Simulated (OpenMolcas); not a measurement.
# Ni⁴⁺ among point charges: CASSCF and CASPT2 levels and susceptibility

Aim: the splitting of the states of Ni⁴⁺ in the field of 2 point charges, its lowest levels with spin-orbit coupling and its magnetic susceptibility.

The numbers are computed with OpenMolcas 26.06 (state-averaged CASSCF and CASPT2, spin-orbit coupling by RASSI with atomic mean-field integrals), except any that are marked as measured or tabulated.

### Step 1. The system

| Item | Value |
| --- | --- |
| Species | Ni⁴⁺ (nickel, Z = 28, 24 electrons) |
| Basis | ANO-RCC-VTZP [6s5p3d2f1g], 59 functions |
| Scalar Hamiltonian | DKH2, point nucleus |
| Inactive shells | 1s 2s 2p 3s 3p |
| Active space | 6 electrons in 5 orbitals (3d) |
| Some configurations of this space | 3d⁶ |
| Orbitals | optimised for each spin and parity, averaged over all roots |

The outer shells:

3d6
```
3d [↑↓][↑ ][↑ ][↑ ][↑ ]
```

The ion sits among 2 point charges of -0.98 e arranged as a linear pair (D∞h), 1.97 Å from the ion.

The work runs as a chain of OpenMolcas steps in one folder; each step below is one input file. Labels, J, g values, rates, χT and fits are worked out afterwards by a script from the matrices that RASSI stores. The input lists half of the charges; inversion (Group=XYZ) makes the rest.

### Step 2. One- and two-electron integrals

a.inp

```
&GATEWAY
Coord
1

Ni 0.0 0.0 0.0
Basis=ANO-RCC-VTZP
Group=XYZ
NoMove
AngMom=0.0 0.0 0.0
AMFI
XField
1 Angstrom 0
0.000000 0.000000 1.970000 -0.980000
&SEWARD
```

Launch:

```
OMP_NUM_THREADS=1 MOLCAS_MEM=1689 MOLCAS_PROJECT=a pymolcas a.inp > a.log
```

The log of the run:

```text
Basis set label: NI.ANO-RCC...6S5P3D2F1G.

      Electronic valence basis set:
      ------------------
      Associated Effective Charge  28.000000 au
      Associated Actual Charge     28.000000 au
      Nuclear Model: Point charge

      Shell  nPrim  nBasis  Cartesian Spherical Contaminant
         s      21       6        X
         p      15       5        X
         d      10       3                 X
         f       6       2                 X
         g       4       1                 X
                  Relativistic Douglas-Kroll-Hess integrals:
                    - DKH order of Hamiltonian: 2
                    - DKH order of Properties : 0
                  Atomic mean-field integrals
```

### Step 3. CASSCF: quintets of even parity, 5 roots

a.inp

```
&RASSCF
FileOrb=start.orb
Symmetry=1
Spin=5
nActEl=6 0 0
Inactive=3 6
Ras2=5 0
CIRoot=5 5 1
SDav=5
CIMx=300
Iter=120 100
PrWF=0.3
OrbListing=Nothing
MaxOrb=0
>>> COPY $Project.JobIph JOB001
```

Launch:

```
OMP_NUM_THREADS=1 MOLCAS_MEM=1689 MOLCAS_PROJECT=a pymolcas a.inp > a.log
```

start.orb holds the contracted functions of the basis, ordered by shell, or the orbitals of the step before.

The log of the run (excerpt; [...] marks lines left out):

```text
[...]
      Number of active orbitals                  5
[...]
      Spin quantum number                      2.0
[...]
      Active orbitals                            5   0
[...]
      Number of CSFs                             5
      Number of root(s) required                 5
[...]
      Convergence after  8 iterations
[...]
      Natural orbitals and occupation numbers for root  1
      sym 1:   2.000000   1.000000   1.000000   1.000000   1.000000
      Natural orbitals and occupation numbers for root  2
      sym 1:   1.000000   1.000000   1.000000   1.000000   2.000000
      Natural orbitals and occupation numbers for root  3
      sym 1:   1.000000   1.000000   1.000000   2.000000   1.000000
::    RASSCF root number  1 Total energy:  -1517.17742206
::    RASSCF root number  2 Total energy:  -1517.17742206
::    RASSCF root number  3 Total energy:  -1517.16436107
::    RASSCF root number  4 Total energy:  -1517.16436107
::    RASSCF root number  5 Total energy:  -1517.15765607
```

### Step 4. Reference wave functions, triplets of even parity, 45 roots

a.inp

```
&RASSCF
FileOrb=start.orb
Symmetry=1
Spin=3
nActEl=6 0 0
Inactive=3 6
Ras2=5 0
CIRoot=45 45 1
SDav=45
CIMx=300
Iter=120 100
PrWF=0.3
OrbListing=Nothing
MaxOrb=0
>>> COPY $Project.JobIph JOB002
```

Launch:

```
OMP_NUM_THREADS=1 MOLCAS_MEM=1689 MOLCAS_PROJECT=a pymolcas a.inp > a.log
```

The log of the run (excerpt; [...] marks lines left out):

```text
[...]
      Number of active orbitals                  5
[...]
      Spin quantum number                      1.0
[...]
      Active orbitals                            5   0
[...]
      Number of CSFs                            45
      Number of root(s) required                45
[...]
      Convergence after  7 iterations
[...]
      Natural orbitals and occupation numbers for root  1
      sym 1:   1.296241   1.323797   0.759925   1.323797   1.296241
      Natural orbitals and occupation numbers for root  2
      sym 1:   1.317204   1.442884   0.852482   1.051769   1.335662
      Natural orbitals and occupation numbers for root  3
      sym 1:   1.442884   1.317204   0.852482   1.051769   1.335662
::    RASSCF root number  1 Total energy:  -1517.03995248
::    RASSCF root number  2 Total energy:  -1517.03964331
::    RASSCF root number  3 Total energy:  -1517.03964331
[...]
::    RASSCF root number 27 Total energy:  -1517.00030921
::    RASSCF root number 28 Total energy:  -1517.00030921
::    RASSCF root number 29 Total energy:  -1516.99933311
::    RASSCF root number 30 Total energy:  -1516.99933311
```

### Step 5. Reference wave functions, singlets of even parity, 50 roots

a.inp

```
&RASSCF
FileOrb=start.orb
Symmetry=1
Spin=1
nActEl=6 0 0
Inactive=3 6
Ras2=5 0
CIRoot=50 50 1
SDav=50
CIMx=300
Iter=120 100
PrWF=0.3
OrbListing=Nothing
MaxOrb=0
>>> COPY $Project.JobIph JOB003
```

The log of the run (excerpt; [...] marks lines left out):

```text
[...]
      Number of active orbitals                  5
[...]
      Spin quantum number                      0.0
[...]
      Active orbitals                            5   0
[...]
      Number of CSFs                            50
      Number of root(s) required                50
[...]
      Convergence after  7 iterations
[...]
      Natural orbitals and occupation numbers for root  1
      sym 1:   1.490276   1.490276   0.940715   1.138017   0.940715
      Natural orbitals and occupation numbers for root  2
      sym 1:   0.894708   1.470669   1.619926   0.985800   1.028896
      Natural orbitals and occupation numbers for root  3
      sym 1:   1.619926   1.470669   1.028896   0.985800   0.894708
::    RASSCF root number  1 Total energy:  -1516.97622206
::    RASSCF root number  2 Total energy:  -1516.97584537
::    RASSCF root number  3 Total energy:  -1516.97584537
[...]
::    RASSCF root number 27 Total energy:  -1516.90296368
::    RASSCF root number 28 Total energy:  -1516.90296368
::    RASSCF root number 29 Total energy:  -1516.87509213
::    RASSCF root number 30 Total energy:  -1516.87215317
```

### Step 6. RASSI: spin-orbit coupling between the states

a.inp

```
&RASSI
NrOfJobIphs=3 5 45 50
1 2 3 4 5
1 2 3 4 5 6 7 8 9 10 11 12 13 14 15 16 17 18 19 20 21 22 23 24 25 26 27
28 29 30 31 32 33 34 35 36 37 38 39 40 41 42 43 44 45
1 2 3 4 5 6 7 8 9 10 11 12 13 14 15 16 17 18 19 20 21 22 23 24 25 26 27
28 29 30 31 32 33 34 35 36 37 38 39 40 41 42 43 44 45 46 47 48 49 50
IphNames
JOB001
JOB002
JOB003
EJob
SpinOrbit
DIPRint=1.0
SOCoupling=1000.0
Subsets=2
Property=9
'ANGMOM' 1 'ANGMOM' 2 'ANGMOM' 3 'MLTPL  1' 1 'MLTPL  1' 2 'MLTPL  1' 3
'AMFI' 1 'AMFI' 2 'AMFI' 3
SOProperty=3
'ANGMOM' 1 'ANGMOM' 2 'ANGMOM' 3
```

The log of the run:

```text
SPIN-FREE ENERGIES:
  (Shifted by EMIN (a.u.) =      -1517.1774220620)

 SF State       Relative EMIN(au)   Rel lowest level(eV)    D:o, cm**(-1)      L_eff

     1             0.0000000000        0.0000000000              0.0000         2.0
     2             0.0000000000        0.0000000000              0.0000         2.0
     3             0.0130609951        0.3554077825           2866.5571         2.0
     4             0.0130609951        0.3554077825           2866.5571         2.0
     5             0.0197659910        0.5378600156           4338.1336         2.0
     6             0.1374695859        3.7407379998          30171.0867         5.0
     7             0.1377787557        3.7491509382          30238.9416         5.0
     8             0.1377787557        3.7491509382          30238.9416         5.0
     9             0.1385367632        3.7697773736          30405.3050         4.9
    10             0.1385367632        3.7697773736          30405.3050         4.9
    11             0.1394085302        3.7934993612          30596.6358         4.9
    12             0.1394085302        3.7934993612          30596.6358         4.9
    13             0.1415964529        3.8530357715          31076.8293         4.9
    14             0.1415964529        3.8530357715          31076.8293         4.9
    15             0.1450800921        3.9478304216          31841.3997         5.0
    16             0.1450800921        3.9478304216          31841.3997         5.0
    17             0.1533180781        4.1719974430          33649.4287         1.7
    18             0.1556822415        4.2363296060          34168.3026         1.6
    19             0.1556822415        4.2363296060          34168.3026         1.6
    20             0.1597826872        4.3479084162          35068.2464         3.1
    21             0.1597826872        4.3479084162          35068.2464         3.1
    22             0.1608891840        4.3780177275          35311.0943         3.0
    23             0.1608891840        4.3780177275          35311.0943         3.0
    24             0.1633776613        4.4457326448          35857.2520         2.7
    25             0.1633776613        4.4457326448          35857.2520         2.7
    26             0.1650783588        4.4920109815          36230.5119         2.7
    27             0.1763586653        4.7989637594          38706.2531         3.9
    28             0.1764831289        4.8023505873          38733.5697         4.0
    29             0.1764831289        4.8023505873          38733.5697         4.0
    30             0.1765302780        4.8036335793          38743.9177         4.0
    31             0.1765302780        4.8036335793          38743.9177         4.0
    32             0.1771128492        4.8194861478          38871.7773         4.0
    33             0.1771128492        4.8194861478          38871.7773         4.0
    34             0.1780889475        4.8460471370          39086.0061         4.1
    35             0.1780889475        4.8460471370          39086.0061         4.1
    51             0.2011999972        5.4749308354          44158.2952         5.9
    52             0.2015766928        5.4851812462          44240.9703         5.9
    53             0.2015766928        5.4851812462          44240.9703         5.9
    54             0.2026706270        5.5149487107          44481.0611         6.0
    55             0.2026706270        5.5149487107          44481.0611         6.0
Eigenvalues of complex Hamiltonian:
   -----------------------------------
  (Shifted by EMIN (a.u.) =      -1517.1774220620)

 SO State       Relative EMIN(au)   Rel lowest level(eV)    D:o, cm**(-1)     J-value

     1            -0.0040370963        0.0000000000              0.0000         1.6
     2            -0.0040370963        0.0000000000              0.0000         1.6
     3            -0.0023923103        0.0447569061            360.9888         2.4
     4            -0.0023923103        0.0447569061            360.9888         2.4
     5            -0.0006797786        0.0913572672            736.8461         2.7
     6            -0.0006797786        0.0913572672            736.8461         2.7
     7             0.0011162158        0.1402287656           1131.0213         2.6
     8             0.0011162158        0.1402287656           1131.0213         2.6
     9             0.0029946275        0.1913429510           1543.2850         2.0
    10             0.0030401315        0.1925811777           1553.2720         1.9
    11             0.0112138603        0.4149996686           3347.1981         2.0
    12             0.0112138603        0.4149996686           3347.1981         2.0
    13             0.0115907783        0.4252561312           3429.9220         2.8
    14             0.0115907783        0.4252561312           3429.9220         2.8
    15             0.0118173332        0.4314210048           3479.6451         3.3
    16             0.0118173332        0.4314210048           3479.6451         3.3
    17             0.0119041639        0.4337837877           3498.7022         3.5
    18             0.0140526883        0.4922481157           3970.2488         2.5
    19             0.0142719444        0.4982143771           4018.3699         2.4
    20             0.0142719444        0.4982143771           4018.3699         2.4
    21             0.0201619762        0.6584903066           5311.0825         1.9
    22             0.0201619762        0.6584903066           5311.0825         1.9
    23             0.0211464907        0.6852803121           5527.1585         1.7
    24             0.0211464907        0.6852803121           5527.1585         1.7
    25             0.0214159394        0.6926123852           5586.2956         1.7
    26             0.1354913106        3.7967613721          30622.9457         6.0
    27             0.1355580896        3.7985785198          30637.6020         5.8
    28             0.1355580896        3.7985785197          30637.6020         5.8
    29             0.1357715603        3.8043873546          30684.4534         5.5
    30             0.1357715603        3.8043873546          30684.4534         5.5
    31             0.1361561954        3.8148538076          30768.8710         4.9
    32             0.1361561954        3.8148538076          30768.8710         4.9
    33             0.1365333034        3.8251154393          30851.6366         4.0
    34             0.1365333034        3.8251154393          30851.6366         4.0
    35             0.1380806135        3.8672198914          31191.2319         4.7
    36             0.1380806135        3.8672198914          31191.2319         4.7
    37             0.1381445512        3.8689597270          31205.2647         5.0
    38             0.1384805849        3.8781036679          31279.0155         4.4
    39             0.1384805849        3.8781036679          31279.0155         4.4
    40             0.1388450220        3.8880205078          31359.0002         3.2
    41             0.1388450220        3.8880205078          31359.0002         3.2
Weights of the five most important spin-orbit-free states for each spin-orbit state.

 SO State  Total energy (au)           Spin-free states, spin, and weights
 -------------------------------------------------------------------------------------------------------
    1        -0.004037       1 2.0  0.4990    2 2.0  0.4990   20 1.0  0.0009   21 1.0  0.0009   12 1.0  0.0000
    2        -0.004037       2 2.0  0.4990    1 2.0  0.4990   20 1.0  0.0009   21 1.0  0.0009   12 1.0  0.0000
    3        -0.002392       1 2.0  0.4889    2 2.0  0.4889    4 2.0  0.0103    3 2.0  0.0103   20 1.0  0.0008
    4        -0.002392       2 2.0  0.4889    1 2.0  0.4889    3 2.0  0.0103    4 2.0  0.0103   21 1.0  0.0008
    5        -0.000680       2 2.0  0.5504    1 2.0  0.4132    3 2.0  0.0171    4 2.0  0.0171    5 2.0  0.0006
    6        -0.000680       1 2.0  0.5504    2 2.0  0.4132    3 2.0  0.0171    4 2.0  0.0171    5 2.0  0.0006
    7         0.001116       2 2.0  0.4792    1 2.0  0.4792    4 2.0  0.0195    3 2.0  0.0194    5 2.0  0.0012
    8         0.001116       1 2.0  0.4792    2 2.0  0.4792    3 2.0  0.0195    4 2.0  0.0194    5 2.0  0.0012
    9         0.002995       1 2.0  0.4810    2 2.0  0.4810    4 2.0  0.0168    3 2.0  0.0168    5 2.0  0.0023
   10         0.003040       2 2.0  0.4857    1 2.0  0.4857    4 2.0  0.0133    3 2.0  0.0133   19 1.0  0.0009
   11         0.011214       4 2.0  0.4889    3 2.0  0.4889    1 2.0  0.0104    2 2.0  0.0104   22 1.0  0.0005
   12         0.011214       4 2.0  0.4889    3 2.0  0.4889    2 2.0  0.0104    1 2.0  0.0104   22 1.0  0.0005
```

Time for these steps: 26 s (1 thread of Arm Neoverse V1, shared host).

Spin-free states, with their symmetry labels:

| state | degeneracy | E (cm-1) | free-ion L (%) |
| --- | --- | --- | --- |
| 5Delta | 2 | 0 | D (100) |
| 5Pi | 2 | 2867 | D (100) |
| 5Sigma | 1 | 4338 | D (100) |
| 3Sigma | 1 | 30171 | H (99) |
| 3Pi | 2 | 30239 | H (98) |
| 3Delta | 2 | 30405 | H (95) |
| 3Phi | 2 | 30597 | H (91) |
| 3Gamma | 2 | 31077 | H (93) |
| 3H | 2 | 31841 | H (100) |
| 3Sigma | 1 | 33649 | P (75) |
| 3Pi | 2 | 34168 | P (80) |
| 3Phi | 2 | 35068 | F (95) |
| 3Delta | 2 | 35311 | F (96) |
| 3Pi | 2 | 35857 | F (78) |
| 3Sigma | 1 | 36231 | F (74) |
| 3Sigma | 1 | 38706 | G (96) |
| 3Pi | 2 | 38734 | G (96) |
| 3Delta | 2 | 38744 | G (96) |
| 3Phi | 2 | 38872 | G (93) |
| 3Gamma | 2 | 39086 | G (93) |
| 1Sigma | 1 | 44158 | I (95) |
| 1Pi | 2 | 44241 | I (96) |
| 1Delta | 2 | 44481 | I (97) |
| 1Phi | 2 | 44883 | I (99) |

With spin-orbit coupling:

| E (cm-1) | Degeneracy | 2S+1 | g |
| --- | --- | --- | --- |
| 0.0 | 2 | 5 | 0.00 0.00 12.01 |
| 361.0 | 2 | 5 | 0.00 0.00 8.04 |
| 736.8 | 2 | 5 | 0.00 0.00 4.07 |
| 1131 | 2 | 5 | 0.00 0.00 0.08 |
| 1543 | 1 | 5 |  |
| 1553 | 1 | 5 |  |
| 3347 | 2 | 5 | 0.00 0.00 9.96 |
| 3430 | 2 | 5 | 0.00 0.00 6.09 |
| 3480 | 2 | 5 | 0.00 0.00 2.74 |
| 3499 | 1 | 5 |  |
| 3970 | 1 | 5 |  |
| 4018 | 2 | 5 | 0.00 0.00 5.19 |
| 5311 | 2 | 5 | 0.00 0.00 7.85 |
| 5527 | 2 | 5 | 0.00 0.00 4.00 |
| 5586 | 1 | 5 |  |
| 30623 | 1 | 3 |  |
| 30638 | 2 | 3 | 0.00 0.00 2.86 |
| 30684 | 2 | 3 | 0.00 0.00 5.52 |
| 30769 | 2 | 3 | 0.00 0.00 7.87 |
| 30852 | 2 | 3 | 0.00 0.00 10.00 |
| 31191 | 2 | 3 | 0.00 0.00 2.70 |
| 31205 | 1 | 3 |  |
| 31279 | 2 | 3 | 0.00 0.00 4.38 |
| 31359 | 2 | 3 | 0.00 0.00 11.99 |

The table of states holds 24 of 58 computed; the rest, higher up, is left out. Principal g values are given for doublets only; a zero marks a field direction without first-order Zeeman splitting.

Powder χT (cm³ K/mol): 4.51 at 2 K, 4.53 at 5 K, 4.55 at 10 K, 4.59 at 20 K, 4.73 at 50 K, 4.93 at 100 K, 5.08 at 150 K, 5.16 at 200 K, 5.20 at 250 K, 5.21 at 300 K.

(Continued in part 2 of 2.)
